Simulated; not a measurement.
# C2H16AlClSi4: search for a transition state, part 3 of 4

Gaussian basis; PBE0-D4. Earlier steps stand in the parts before.

### Step 7. Relaxing after a step of 0.30 Å one way along the mode

downa/in.yaml

```yaml
crystal:
  periodic: [false, false, false]
  atoms:
    - {symbol: Al, position_ang: [-1.401855, 0.833172, 0.295021]}
    - {symbol: C, position_ang: [-0.049640, 2.325367, 1.192186]}
    - {symbol: C, position_ang: [-2.079595, 1.527977, -1.369164]}
    - {symbol: Cl, position_ang: [-2.582203, 0.120659, 1.900943]}
    - {symbol: H, position_ang: [0.173989, 1.242640, 0.824628]}
    - {symbol: Si, position_ang: [0.531810, -0.788266, 0.073877]}
    - {symbol: Si, position_ang: [-0.639837, -2.050097, -1.466819]}
    - {symbol: Si, position_ang: [2.568977, -0.198683, -0.917099]}
    - {symbol: Si, position_ang: [0.887503, -2.018259, 2.026071]}
    - {symbol: H, position_ang: [0.552408, 2.233688, 2.085309]}
    - {symbol: H, position_ang: [0.415032, 2.974342, 0.458150]}
    - {symbol: H, position_ang: [-0.953475, 2.858844, 1.542869]}
    - {symbol: H, position_ang: [-2.673744, 0.736494, -1.840691]}
    - {symbol: H, position_ang: [-2.720645, 2.404892, -1.265604]}
    - {symbol: H, position_ang: [-1.262289, 1.773435, -2.054427]}
    - {symbol: H, position_ang: [-0.046310, -3.395793, -1.651435]}
    - {symbol: H, position_ang: [-0.654391, -1.338673, -2.776612]}
    - {symbol: H, position_ang: [-2.054470, -2.202504, -1.011872]}
    - {symbol: H, position_ang: [2.317583, 0.645181, -2.120463]}
    - {symbol: H, position_ang: [3.340733, -1.400044, -1.341932]}
    - {symbol: H, position_ang: [3.424853, 0.588637, 0.019080]}
    - {symbol: H, position_ang: [1.311419, -1.123334, 3.142859]}
    - {symbol: H, position_ang: [1.957503, -3.036929, 1.829242]}
    - {symbol: H, position_ang: [-0.363455, -2.712547, 2.425782]}
basis:
  gaussian: {orbitals: def2-TZVP}
hamiltonian: {xc: pbe0, dispersion: d4}
relax: {f_tol: 0.005, max_steps: 200}
```

On the command line:

```sh
$ dft run in.yaml --threads 4 --pin off --events-out ev --progress --plain --max-ram 66560MiB --backend cuda --devices 0, --max-vram 37GiB
```

Standard output:

```text
Functional definition: PBE0
  name "PBE0"
  cite "Adamo & Barone, J. Chem. Phys. 110, 6158 (1999) doi:10.1063/1.478522"
  cite "Perdew, Burke & Ernzerhof, Phys. Rev. Lett. 77, 3865 (1996) doi:10.1103/PhysRevLett.77.3865"
  parent pbe
  parameter a = 0.25
  parameter kappa = 0.804
  parameter beta = 0.06672455060314922
  exchange = (1 - a)*pbe_x(kappa = kappa, mu = beta*pi^2/3) + a*exact_x
  correlation = pbe_c(beta = beta)
2683 factors; their error is unknown
mean field evaluation 1: about -52935.1386 eV, gradient 6.7e1 eV
mean field evaluation 2: about -52932.4896 eV, gradient 6.9e1 eV
mean field evaluation 4: about -52945.2652 eV, gradient 3.8e0 eV
mean field evaluation 8: about -52945.3035 eV, gradient 2.2e-1 eV
mean field evaluation 16: about -52945.4747 eV, gradient 4.3e-4 eV
mean field -52945.47470221 eV, -1945.7103075747 hartree, gradient 4.1e-5 eV, S^2 0.000000; 0 other end points of the search recorded, 0 dependent functions left out
the calculation of the forces begins
reference -52945.47475422 eV, -1945.7103094859 hartree; 57, 57 occupied and 323, 323 virtual orbitals, 2683 factors
relax step   1: F+E_penalty+E_count = -52946.20208947 eV  Δ(F+E_penalty+E_count) = +0.000e0 eV  max|allowed force component| = 1.132e0 eV/Å  Δτ_max = 0.0000 Å  (29 SCF iters, accepted)
these checks for a lower state are left out or cut short: starts, cluster_reference, orbital_swaps, neighbouring_geometries, increment
2683 factors; their error is unknown
mean field -52945.89893437 eV, -1945.7258978187 hartree, gradient 1.9e-5 eV, S^2 0.000000; 0 other end points of the search recorded, 0 dependent functions left out
the calculation of the forces begins
reference -52945.89898661 eV, -1945.7258997386 hartree; 57, 57 occupied and 323, 323 virtual orbitals, 2683 factors
relax step   2: F+E_penalty+E_count = -52946.61623302 eV  Δ(F+E_penalty+E_count) = -4.141e-1 eV  max|allowed force component| = 1.058e0 eV/Å  Δτ_max = 0.1947 Å  (30 SCF iters, accepted)
these checks for a lower state are left out or cut short: starts, cluster_reference, orbital_swaps, neighbouring_geometries, increment
2683 factors; their error is unknown
mean field evaluation 32: about -52946.2531 eV, gradient 2.1e-5 eV
mean field -52946.25313854 eV, -1945.7389145820 hartree, gradient 2.1e-5 eV, S^2 0.000000; 0 other end points of the search recorded, 0 dependent functions left out
the calculation of the forces begins
reference -52946.25319116 eV, -1945.7389165156 hartree; 57, 57 occupied and 323, 323 virtual orbitals, 2683 factors
relax step   3: F+E_penalty+E_count = -52946.96082356 eV  Δ(F+E_penalty+E_count) = -3.446e-1 eV  max|allowed force component| = 1.121e0 eV/Å  Δτ_max = 0.1949 Å  (29 SCF iters, accepted)
[... from here on, the SCF cycles and remarks between the steps are left out ...]
relax step   4: F+E_penalty+E_count = -52947.12034525 eV  Δ(F+E_penalty+E_count) = -1.595e-1 eV  max|allowed force component| = 3.252e-1 eV/Å  Δτ_max = 0.1900 Å  (30 SCF iters, accepted)
relax step   5: F+E_penalty+E_count = -52947.17987934 eV  Δ(F+E_penalty+E_count) = -5.953e-2 eV  max|allowed force component| = 2.404e-1 eV/Å  Δτ_max = 0.1909 Å  (29 SCF iters, accepted)
relax step   6: F+E_penalty+E_count = -52947.20237292 eV  Δ(F+E_penalty+E_count) = -2.249e-2 eV  max|allowed force component| = 1.387e-1 eV/Å  Δτ_max = 0.1959 Å  (29 SCF iters, accepted)
relax step   7: F+E_penalty+E_count = -52947.21541635 eV  Δ(F+E_penalty+E_count) = -1.304e-2 eV  max|allowed force component| = 1.016e-1 eV/Å  Δτ_max = 0.0988 Å  (30 SCF iters, accepted)
relax step   8: F+E_penalty+E_count = -52947.22398301 eV  Δ(F+E_penalty+E_count) = -8.567e-3 eV  max|allowed force component| = 1.229e-1 eV/Å  Δτ_max = 0.1480 Å  (29 SCF iters, accepted)
relax step   9: F+E_penalty+E_count = -52947.23024598 eV  Δ(F+E_penalty+E_count) = -6.263e-3 eV  max|allowed force component| = 2.435e-1 eV/Å  Δτ_max = 0.1342 Å  (29 SCF iters, accepted)
relax step  10: F+E_penalty+E_count = -52947.23615804 eV  Δ(F+E_penalty+E_count) = -5.912e-3 eV  max|allowed force component| = 1.979e-1 eV/Å  Δτ_max = 0.0488 Å  (30 SCF iters, accepted)
relax step  11: F+E_penalty+E_count = -52947.23978554 eV  Δ(F+E_penalty+E_count) = -3.627e-3 eV  max|allowed force component| = 7.306e-2 eV/Å  Δτ_max = 0.0373 Å  (30 SCF iters, accepted)
relax step  12: F+E_penalty+E_count = -52947.24234532 eV  Δ(F+E_penalty+E_count) = -2.560e-3 eV  max|allowed force component| = 3.842e-2 eV/Å  Δτ_max = 0.0594 Å  (29 SCF iters, accepted)
relax step  13: F+E_penalty+E_count = -52947.24369618 eV  Δ(F+E_penalty+E_count) = -1.351e-3 eV  max|allowed force component| = 6.338e-2 eV/Å  Δτ_max = 0.0908 Å  (30 SCF iters, accepted)
relax step  14: F+E_penalty+E_count = -52947.24469435 eV  Δ(F+E_penalty+E_count) = -9.982e-4 eV  max|allowed force component| = 6.007e-2 eV/Å  Δτ_max = 0.0294 Å  (30 SCF iters, accepted)
relax step  15: F+E_penalty+E_count = -52947.24553491 eV  Δ(F+E_penalty+E_count) = -8.406e-4 eV  max|allowed force component| = 4.094e-2 eV/Å  Δτ_max = 0.0285 Å  (29 SCF iters, accepted)
relax step  16: F+E_penalty+E_count = -52947.24628391 eV  Δ(F+E_penalty+E_count) = -7.490e-4 eV  max|allowed force component| = 3.190e-2 eV/Å  Δτ_max = 0.0427 Å  (29 SCF iters, accepted)
relax step  17: F+E_penalty+E_count = -52947.24674075 eV  Δ(F+E_penalty+E_count) = -4.568e-4 eV  max|allowed force component| = 4.265e-2 eV/Å  Δτ_max = 0.0384 Å  (29 SCF iters, accepted)
relax step  18: F+E_penalty+E_count = -52947.24720800 eV  Δ(F+E_penalty+E_count) = -4.673e-4 eV  max|allowed force component| = 4.518e-2 eV/Å  Δτ_max = 0.0283 Å  (29 SCF iters, accepted)
relax step  19: F+E_penalty+E_count = -52947.24785105 eV  Δ(F+E_penalty+E_count) = -6.431e-4 eV  max|allowed force component| = 3.538e-2 eV/Å  Δτ_max = 0.0293 Å  (29 SCF iters, accepted)
relax step  20: F+E_penalty+E_count = -52947.24763227 eV  Δ(F+E_penalty+E_count) = +2.188e-4 eV  max|allowed force component| = 6.322e-2 eV/Å  Δτ_max = 0.0692 Å  (30 SCF iters, rejected (line search))
relax step  21: F+E_penalty+E_count = -52947.24847721 eV  Δ(F+E_penalty+E_count) = -6.262e-4 eV  max|allowed force component| = 2.491e-2 eV/Å  Δτ_max = 0.0335 Å  (30 SCF iters, accepted)
relax step  22: F+E_penalty+E_count = -52947.24885658 eV  Δ(F+E_penalty+E_count) = -3.794e-4 eV  max|allowed force component| = 2.702e-2 eV/Å  Δτ_max = 0.0418 Å  (30 SCF iters, accepted)
relax step  23: F+E_penalty+E_count = -52947.24918410 eV  Δ(F+E_penalty+E_count) = -3.275e-4 eV  max|allowed force component| = 3.336e-2 eV/Å  Δτ_max = 0.0522 Å  (30 SCF iters, accepted)
relax step  24: F+E_penalty+E_count = -52947.24952885 eV  Δ(F+E_penalty+E_count) = -3.447e-4 eV  max|allowed force component| = 4.011e-2 eV/Å  Δτ_max = 0.0657 Å  (29 SCF iters, accepted)
relax step  25: F+E_penalty+E_count = -52947.24995772 eV  Δ(F+E_penalty+E_count) = -4.289e-4 eV  max|allowed force component| = 3.953e-2 eV/Å  Δτ_max = 0.0368 Å  (29 SCF iters, accepted)
relax step  26: F+E_penalty+E_count = -52947.25071824 eV  Δ(F+E_penalty+E_count) = -7.605e-4 eV  max|allowed force component| = 4.491e-2 eV/Å  Δτ_max = 0.0706 Å  (29 SCF iters, accepted)
relax step  27: F+E_penalty+E_count = -52947.25035854 eV  Δ(F+E_penalty+E_count) = +3.597e-4 eV  max|allowed force component| = 9.516e-2 eV/Å  Δτ_max = 0.1035 Å  (30 SCF iters, rejected (line search))
relax step  28: F+E_penalty+E_count = -52947.25135112 eV  Δ(F+E_penalty+E_count) = -6.329e-4 eV  max|allowed force component| = 2.609e-2 eV/Å  Δτ_max = 0.0508 Å  (30 SCF iters, accepted)
relax step  29: F+E_penalty+E_count = -52947.25074232 eV  Δ(F+E_penalty+E_count) = +6.088e-4 eV  max|allowed force component| = 7.081e-2 eV/Å  Δτ_max = 0.0972 Å  (30 SCF iters, rejected (line search))
relax step  30: F+E_penalty+E_count = -52947.25158195 eV  Δ(F+E_penalty+E_count) = -2.308e-4 eV  max|allowed force component| = 3.361e-2 eV/Å  Δτ_max = 0.0486 Å  (30 SCF iters, accepted)
relax step  31: F+E_penalty+E_count = -52947.25057179 eV  Δ(F+E_penalty+E_count) = +1.010e-3 eV  max|allowed force component| = 6.966e-2 eV/Å  Δτ_max = 0.0490 Å  (30 SCF iters, rejected (line search))
relax step  32: F+E_penalty+E_count = -52947.25203589 eV  Δ(F+E_penalty+E_count) = -4.539e-4 eV  max|allowed force component| = 1.517e-2 eV/Å  Δτ_max = 0.0239 Å  (31 SCF iters, accepted)
relax step  33: F+E_penalty+E_count = -52947.25214362 eV  Δ(F+E_penalty+E_count) = -1.077e-4 eV  max|allowed force component| = 1.657e-2 eV/Å  Δτ_max = 0.0246 Å  (30 SCF iters, accepted)
relax step  34: F+E_penalty+E_count = -52947.25216869 eV  Δ(F+E_penalty+E_count) = -2.506e-5 eV  max|allowed force component| = 1.442e-2 eV/Å  Δτ_max = 0.0082 Å  (23 SCF iters, accepted)
relax step  35: F+E_penalty+E_count = -52947.25221033 eV  Δ(F+E_penalty+E_count) = -4.164e-5 eV  max|allowed force component| = 8.308e-3 eV/Å  Δτ_max = 0.0165 Å  (30 SCF iters, accepted)
relax step  36: F+E_penalty+E_count = -52947.25222748 eV  Δ(F+E_penalty+E_count) = -1.715e-5 eV  max|allowed force component| = 6.755e-3 eV/Å  Δτ_max = 0.0093 Å  (30 SCF iters, accepted)
relax step  37: F+E_penalty+E_count = -52947.25224261 eV  Δ(F+E_penalty+E_count) = -1.513e-5 eV  max|allowed force component| = 3.852e-3 eV/Å  Δτ_max = 0.0089 Å  (30 SCF iters, accepted)
relax step  38: F+E_penalty+E_count = -52947.25224406 eV  Δ(F+E_penalty+E_count) = -1.446e-6 eV  max|allowed force component| = 5.362e-3 eV/Å  Δτ_max = 0.0087 Å  (23 SCF iters, accepted)
these checks for a lower state are left out or cut short: starts, cluster_reference, orbital_swaps, neighbouring_geometries, increment
2683 factors; their error is unknown
mean field -52946.57258232 eV, -1945.7506539245 hartree, gradient 1.2e-5 eV, S^2 0.000000; 0 other end points of the search recorded, 0 dependent functions left out
the calculation of the forces begins
reference -52946.57263632 eV, -1945.7506559088 hartree; 57, 57 occupied and 323, 323 virtual orbitals, 2683 factors
relax step  39: F+E_penalty+E_count = -52947.25224477 eV  Δ(F+E_penalty+E_count) = -7.106e-7 eV  max|allowed force component| = 4.676e-3 eV/Å  Δτ_max = 0.0038 Å  (23 SCF iters, accepted)
2683 factors; their error is unknown
mean field evaluation 288: about -52946.3641 eV, gradient 3.8e0 eV
mean field -52946.57258232 eV, -1945.7506539245 hartree, gradient 1.9e-5 eV, S^2 0.000000; 1 other end points of the search recorded, 0 dependent functions left out
the calculation of the forces begins
reference -52946.57263632 eV, -1945.7506559088 hartree; 57, 57 occupied and 323, 323 virtual orbitals, 2683 factors
Total energy: -52947.25229877 eV, -1945.7756330430 hartree
Atom 0 at    -1.507570     0.564267     0.004127 Å, force     0.000368     0.004676    -0.001377 eV/Å
Atom 1 at     0.177133     2.515651     1.575645 Å, force    -0.001180    -0.000162     0.001130 eV/Å
Atom 2 at    -1.887405     1.975604    -1.274276 Å, force     0.000086    -0.003858     0.002041 eV/Å
Atom 3 at    -2.884114     0.229762     1.574707 Å, force    -0.002304    -0.001888     0.002560 eV/Å
Atom 4 at     0.387261     1.442257     1.618983 Å, force     0.002101    -0.000094     0.000318 eV/Å
Atom 5 at     0.248407    -1.104335    -0.193982 Å, force    -0.001775     0.004039     0.000798 eV/Å
Atom 6 at    -0.456454    -2.848967    -1.578165 Å, force     0.001076    -0.003612     0.000068 eV/Å
Atom 7 at     2.160977    -0.159400    -1.142201 Å, force     0.000146    -0.002508    -0.000937 eV/Å
Atom 8 at     0.767440    -1.977627     1.907897 Å, force    -0.000136    -0.002760    -0.000422 eV/Å
Atom 9 at     0.760102     2.989399     2.365306 Å, force     0.000018    -0.001217     0.000811 eV/Å
Atom 10 at     0.478215     2.921425     0.610619 Å, force    -0.000118     0.000258    -0.001967 eV/Å
Atom 11 at    -0.880129     2.711766     1.759734 Å, force    -0.000011     0.001528    -0.000201 eV/Å
Atom 12 at    -2.600131     1.610983    -2.022031 Å, force    -0.000014    -0.000136    -0.001629 eV/Å
Atom 13 at    -2.338034     2.847542    -0.793912 Å, force     0.000043     0.000075     0.001337 eV/Å
Atom 14 at    -0.989069     2.294590    -1.808972 Å, force     0.001361     0.000919    -0.002105 eV/Å
Atom 15 at     0.607291    -3.880493    -1.716532 Å, force     0.000694    -0.000259     0.000144 eV/Å
Atom 16 at    -0.784774    -2.329317    -2.934448 Å, force     0.000332     0.002439     0.000542 eV/Å
Atom 17 at    -1.673796    -3.494885    -1.016917 Å, force    -0.000128     0.000872     0.000623 eV/Å
Atom 18 at     1.834600     0.447743    -2.462317 Å, force     0.000328     0.000429    -0.000376 eV/Å
Atom 19 at     3.228898    -1.176127    -1.343033 Å, force     0.000848     0.000906    -0.000557 eV/Å
Atom 20 at     2.699092     0.915075    -0.261834 Å, force    -0.001121    -0.000487     0.000262 eV/Å
Atom 21 at     1.137174    -0.874871     2.838510 Å, force    -0.000758    -0.000014    -0.002344 eV/Å
Atom 22 at     1.918005    -2.918500     1.823408 Å, force    -0.000098     0.000431     0.001035 eV/Å
Atom 23 at    -0.403217    -2.701342     2.469582 Å, force     0.000240     0.000423     0.000245 eV/Å
Dipole moment:     0.186468     0.307278    -0.156579 e Å
```

Wall time 3.5 min (1 × a share of an NVIDIA H100 with 4 threads of AMD EPYC 7R13, shared host); peak host memory 1.2 GiB.

The steps of the relaxation: (not every step is listed)

| step | energy from step 1 (eV) | largest force component (eV/Å) |
| --- | --- | --- |
| 1 | 0.0000 | 1.1324 |
| 2 | -0.4141 | 1.0579 |
| 3 | -0.7587 | 1.1209 |
| 4 | -0.9183 | 0.3252 |
| 5 | -0.9778 | 0.2404 |
| 6 | -1.0003 | 0.1387 |
| 7 | -1.0133 | 0.1016 |
| 8 | -1.0219 | 0.1229 |
| 9 | -1.0282 | 0.2435 |
| 11 | -1.0377 | 0.0731 |
| 13 | -1.0416 | 0.0634 |
| 15 | -1.0434 | 0.0409 |
| 17 | -1.0447 | 0.0427 |
| 19 | -1.0458 | 0.0354 |
| 21 | -1.0464 | 0.0249 |
| 23 | -1.0471 | 0.0334 |
| 25 | -1.0479 | 0.0395 |
| 27 | -1.0483 | 0.0952 |
| 29 | -1.0487 | 0.0708 |
| 31 | -1.0485 | 0.0697 |
| 33 | -1.0501 | 0.0166 |
| 34 | -1.0501 | 0.0144 |
| 35 | -1.0501 | 0.0083 |
| 36 | -1.0501 | 0.0068 |
| 37 | -1.0502 | 0.0039 |
| 38 | -1.0502 | 0.0054 |
| 39 | -1.0502 | 0.0047 |

Close pairs (by a distance rule), those that changed most:

| bond | before (Å) | after (Å) | change (Å) |
| --- | --- | --- | --- |
| Al1–H5 | 1.712 | 2.640 | +0.928 |
| Al1–C2 | 2.205 | 3.019 | +0.815 |
| Al1–Si6 | 2.533 | 2.430 | -0.103 |
| C2–H5 | 1.165 | 1.095 | -0.070 |
| Si6–Si7 | 2.311 | 2.336 | +0.025 |
| C2–H12 | 1.107 | 1.091 | -0.016 |
| Al1–C3 | 1.927 | 1.942 | +0.015 |
| C2–H10 | 1.081 | 1.090 | +0.009 |

(Continued in part 4 of 4.)
